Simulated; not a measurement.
# C₂H₆MoOS: inputs that go wrong

Aim: try 4 inputs for C₂H₆MoOS as typed, read how each ends, and find what has to change.

Method: the settings change from run to run; program: unnamed code, Gaussian basis.

## 1. The relaxed structure

An earlier PBE0-D4 in a triple-zeta def2 set relaxation fixed the geometry. Mo takes a core potential in def2 sets; no spin-orbit term is included.

SMILES `[CH3][Mo]([CH3])(=[O])=[S]`, 11 atoms, charge 0, spin multiplicity 1.

Atoms are counted from 1 here; the program's logs count them from 0.

Bond lengths: C1–Mo2 2.088 Å, C1–H6 1.096 Å, C1–H7 1.095 Å, C1–H8 1.091 Å, Mo2–C3 2.088 Å, Mo2–O4 1.667 Å, Mo2–S5 2.106 Å, C3–H9 1.091 Å, C3–H10 1.096 Å, C3–H11 1.095 Å. Angles: Mo2–C1–H6 107.3°, Mo2–C1–H7 108.5°, Mo2–C1–H8 112.8°, H6–C1–H7 110.2°, H6–C1–H8 109.0°, H7–C1–H8 109.0°, C1–Mo2–C3 113.6°, C1–Mo2–O4 107.9°, C1–Mo2–S5 108.3°, C3–Mo2–O4 107.9°, C3–Mo2–S5 108.3°, O4–Mo2–S5 110.8°, Mo2–C3–H9 112.8°, Mo2–C3–H10 107.3°, Mo2–C3–H11 108.5°, H9–C3–H10 109.0°, H9–C3–H11 109.0°, H10–C3–H11 110.2°.

## 2. Input 1

File in.yaml:

```yaml
crystal:
  periodic: [false, false, false]
  atoms:
    - {symbol: C, position_ang: [-1.702222, 0.453181, 0.281585]}
    - {symbol: Mo, position_ang: [0.118841, 0.211894, -0.711674]}
    - {symbol: C, position_ang: [1.570077, -0.765015, 0.428756]}
    - {symbol: O, position_ang: [-0.159316, -0.700629, -2.078749]}
    - {symbol: S, position_ang: [0.851680, 2.119084, -1.220793]}
    - {symbol: H, position_ang: [-2.068836, -0.547399, 0.539692]}
    - {symbol: H, position_ang: [-1.527668, 1.037828, 1.190387]}
    - {symbol: H, position_ang: [-2.452845, 0.959846, -0.327482]}
    - {symbol: H, position_ang: [2.513515, -0.891605, -0.105106]}
    - {symbol: H, position_ang: [1.171554, -1.753248, 0.687244]}
    - {symbol: H, position_ang: [1.750521, -0.180939, 1.336738]}
basis:
  gaussian: {orbitals: STO-3G, fitting: {mean_field: cc-pVTZ-jkfit}}
magnetization: {spin_polarized: true, initial_magnetization: 0}
hamiltonian: {xc: {name: BLYP}}
scf: {lower_state_search: off}
output: {forces: true}
```

Started as:

```sh
> dft run in.yaml --threads 4 --pin off --events-out ev --progress --plain --max-ram 11315MiB
```

Log:

```text
Functional definition: BLYP
  name "BLYP"
  cite "Becke, Phys. Rev. A 38, 3098 (1988) doi:10.1103/PhysRevA.38.3098"
  cite "Lee, Yang & Parr, Phys. Rev. B 37, 785 (1988) doi:10.1103/PhysRevB.37.785"
  parameter beta = 0.0042
  parameter a = 0.04918
  parameter b = 0.132
  parameter c = 0.2533
  parameter d = 0.349
  exchange = b88_x(beta = beta)
  correlation = lyp_c(a = a, b = b, c = c, d = d)
these checks for a lower state are left out or cut short: stability, starts, cluster_reference, orbital_swaps, neighbouring_geometries, increment
Error: <dir> the basis set cc-pVTZ-JKFIT has no functions for Mo
```

Run time: 0.05 s. Hardware: 4 threads of Arm Neoverse V1, shared host.

What is wrong: The program refused the input. The fitting set named has no entry for an element of this molecule. Cure: leave the fitting key out, or name a set that covers all elements and suits the basis.

## 3. Input 2

File in.yaml:

```yaml
crystal:
  periodic: [false, false, false]
  atoms:
    - {symbol: C, position_ang: [-1.906489, 0.507563, 0.315375]}
    - {symbol: Mo, position_ang: [0.133102, 0.237322, -0.797075]}
    - {symbol: C, position_ang: [1.758487, -0.856816, 0.480207]}
    - {symbol: O, position_ang: [-0.178434, -0.784704, -2.328199]}
    - {symbol: S, position_ang: [0.953882, 2.373374, -1.367288]}
    - {symbol: H, position_ang: [-2.317096, -0.613087, 0.604455]}
    - {symbol: H, position_ang: [-1.710988, 1.162368, 1.333233]}
    - {symbol: H, position_ang: [-2.747187, 1.075028, -0.366779]}
    - {symbol: H, position_ang: [2.815137, -0.998598, -0.117718]}
    - {symbol: H, position_ang: [1.312140, -1.963638, 0.769714]}
    - {symbol: H, position_ang: [1.960583, -0.202652, 1.497146]}
basis:
  gaussian: {orbitals: LANL2DZ}
hamiltonian: {xc: {name: HF}, pseudopotentials: {relativity: none}}
correlation: {method: rpa, electrons: outside_noble_gas}
```

The command is unchanged.

Log:

```text
Error: <dir> can't be read: No such file or directory (os error 2)
```

It took 0.05 s on 4 threads of Arm Neoverse V1, shared host.

What is wrong: The program refused the input before any cycle. Its message: «<dir> can't be read: No such file or directory (os error 2)» The program finds no basis under the name given. Remedy: choose a basis that the program's library holds for every element. Its coordinates are also moved off the relaxed structure.

## 4. Input 3

File in.yaml:

```yaml
crystal:
  periodic: [false, false, false]
  atoms:
    - {symbol: Xx, position_ang: [-1.649034, 0.517423, 0.133830]}
    - {symbol: Mo, position_ang: [0.096226, 0.171898, -0.774187]}
    - {symbol: C, position_ang: [1.547556, -0.886419, 0.430576]}
    - {symbol: O, position_ang: [-0.130307, -0.672825, -2.165072]}
    - {symbol: S, position_ang: [0.894037, 2.131207, -1.258240]}
    - {symbol: H, position_ang: [-2.130108, -0.642050, 0.547734]}
    - {symbol: H, position_ang: [-1.405648, 0.987687, 1.217373]}
    - {symbol: H, position_ang: [-2.479123, 1.054582, -0.136618]}
    - {symbol: H, position_ang: [2.486147, -0.948966, -0.075486]}
    - {symbol: H, position_ang: [1.139656, -1.712023, 0.838820]}
    - {symbol: H, position_ang: [1.717156, -0.148270, 1.317510]}
basis:
  gaussian: {orbitals: def2-TZVPD, fitting: {mean_field: def2-universal-jkfit}}
hamiltonian: {xc: {name: r2SCAN0}}
output: {forces: true}
```

Same command.

Log:

```text
Error: YAML parse error: error: line 4 column 16: `Xx` is not an element symbol (H … Og, case-exact)
 --> <input>:4:16
  |
2 |   periodic: [false, false, false]
3 |   atoms:
4 |     - {symbol: Xx, position_ang: [-1.649034, 0.517423, 0.133830]}
  |                ^ `Xx` is not an element symbol (H … Og, case-exact)
5 |     - {symbol: Mo, position_ang: [0.096226, 0.171898, -0.774187]}
6 |     - {symbol: C, position_ang: [1.547556, -0.886419, 0.430576]}
  |
```

Run time: 0.05 s. Hardware: 4 threads of Arm Neoverse V1, shared host.

What is wrong: Refused before any calculation. An element symbol is wrong. Its coordinates are also moved off the relaxed structure (shortest distance 1.01 Å, against 1.09 Å), and have to be restored too. Cure: correct the symbol.

## 5. Input 4

File in.yaml:

```yaml
crystal:
  periodic: [false, false, false]
  atoms:
    - {symbol: C, position_ang: [-1.719654, 0.365275, 0.182993]}
    - {symbol: Mo, position_ang: [0.089108, 0.263533, -0.673157]}
    - {symbol: C, position_ang: [1.663583, -0.823175, 0.389389]}
    - {symbol: O, position_ang: [-0.293383, -0.636262, -2.065932]}
    - {symbol: S, position_ang: [0.783778, 2.114107, -1.221388]}
    - {symbol: H, position_ang: [-2.169971, -0.669163, 0.568526]}
    - {symbol: H, position_ang: [-1.569304, 1.046573, 1.178413]}
    - {symbol: H, position_ang: [-2.413800, 0.987518, -0.204398]}
    - {symbol: H, position_ang: [2.447163, -0.826110, -0.149816]}
    - {symbol: H, position_ang: [0.953321, -1.644089, 0.650210]}
    - {symbol: H, position_ang: [1.912380, -0.329721, 1.301444]}
basis:
  gaussian: {orbitals: def2-SVP}
magnetization: {spin_polarized: true, initial_magnetization: 0}
hamiltonian: {xc: {name: r2SCAN}, dispersion: rvv10}
relax: {f_tol: 0.001, max_steps: 2}
```

Launched as before.

Log:

```text
Functional definition: r2SCAN+rVV10
  name "r2SCAN+rVV10"
  cite "Furness, Kaplan, Ning, Perdew & Sun, J. Phys. Chem. Lett. 11, 8208 (2020) doi:10.1021/acs.jpclett.0c02405"
  cite "Furness, Kaplan, Ning, Perdew & Sun, J. Phys. Chem. Lett. 11, 9248 (2020) doi:10.1021/acs.jpclett.0c03077"
  cite "Vydrov & Van Voorhis, J. Chem. Phys. 133, 244103 (2010) doi:10.1063/1.3521275"
  cite "Sabatini, Gorni & de Gironcoli, Phys. Rev. B 87, 041108(R) (2013) doi:10.1103/PhysRevB.87.041108"
  cite "Ning et al., Phys. Rev. B 106, 075422 (2022) doi:10.1103/PhysRevB.106.075422"
  parent "r2scan"
  parameter k0 = 0.174
  parameter k1 = 0.065
  parameter a1 = 4.9479
  exchange = r2scan_x(k0 = k0, k1 = k1, a1 = a1)
  correlation = r2scan_c + rvv10(11.95, 0.0093)
1315 factors; their error is unknown
mean field evaluation 1: about -16881.9102 eV, gradient 6.3e1 eV
mean field evaluation 2: about -16692.4294 eV, gradient 1.8e2 eV
mean field evaluation 4: about -16891.6976 eV, gradient 4.0e1 eV
mean field evaluation 8: about -16900.1020 eV, gradient 3.8e0 eV
mean field evaluation 16: about -16900.0916 eV, gradient 2.9e-2 eV
mean field -16900.09165071 eV, -621.0669128702 hartree, gradient 5.7e-5 eV, S^2 0.000000; 0 other end points of the search recorded, 0 dependent functions left out
the calculation of the forces begins
reference -16900.09168207 eV, -621.0669140227 hartree; 28, 28 occupied and 93, 93 virtual orbitals, 1315 factors
relax step   1: F+E_penalty+E_count = -16900.09165071 eV  Δ(F+E_penalty+E_count) = +0.000e0 eV  max|allowed force component| = 8.289e0 eV/Å  Δτ_max = 0.0000 Å  (39 SCF iters, accepted)
these checks for a lower state are left out or cut short: starts, cluster_reference, orbital_swaps, neighbouring_geometries, increment
1315 factors; their error is unknown
mean field -16901.53085128 eV, -621.1198025154 hartree, gradient 2.0e-5 eV, S^2 0.000000; 0 other end points of the search recorded, 0 dependent functions left out
the calculation of the forces begins
reference -16901.53088304 eV, -621.1198036828 hartree; 28, 28 occupied and 93, 93 virtual orbitals, 1315 factors
relax step   2: F+E_penalty+E_count = -16901.53085128 eV  Δ(F+E_penalty+E_count) = -1.439e0 eV  max|allowed force component| = 1.934e0 eV/Å  Δτ_max = 0.1955 Å  (44 SCF iters, accepted)
Error: geometry relaxation did not converge after 2 steps: max|allowed force component| = 1.93e0 eV/Å (threshold 1.0e-3). Raise `relax.max_steps` over both its present limit and 2, loosen `relax.f_tol`, or start from a geometry closer to equilibrium. Where this run's directory can be resumed (`checkpoint.write`), a resume goes on for up to `relax.max_steps` more
```

Wall time 19 s (4 threads of Arm Neoverse V1, shared host); peak memory 0.32 GiB.

What is wrong: The run did not converge. The relaxation is allowed too few steps for its threshold. The start was also shaken off the relaxed geometry, so there is far to go. Cure: raise relax.max_steps.

## 6. How the tries ended

| input | level | ended | cause | time |
| --- | --- | --- | --- | --- |
| 1 | BLYP/STO-3G | refused | the fitting set named has no entry for an element of this molecule | 0.05 s |
| 2 | RPA/LANL2DZ | refused | the program finds no basis under the name given | 0.05 s |
| 3 | r2SCAN0/def2-TZVPD | refused | an element symbol is wrong | 0.05 s |
| 4 | r2SCAN/def2-SVP | not converged | the relaxation is allowed too few steps for its threshold | 19 s |

**Reading.** 3 refused, 1 not converged. A refusal costs next to no computing time.
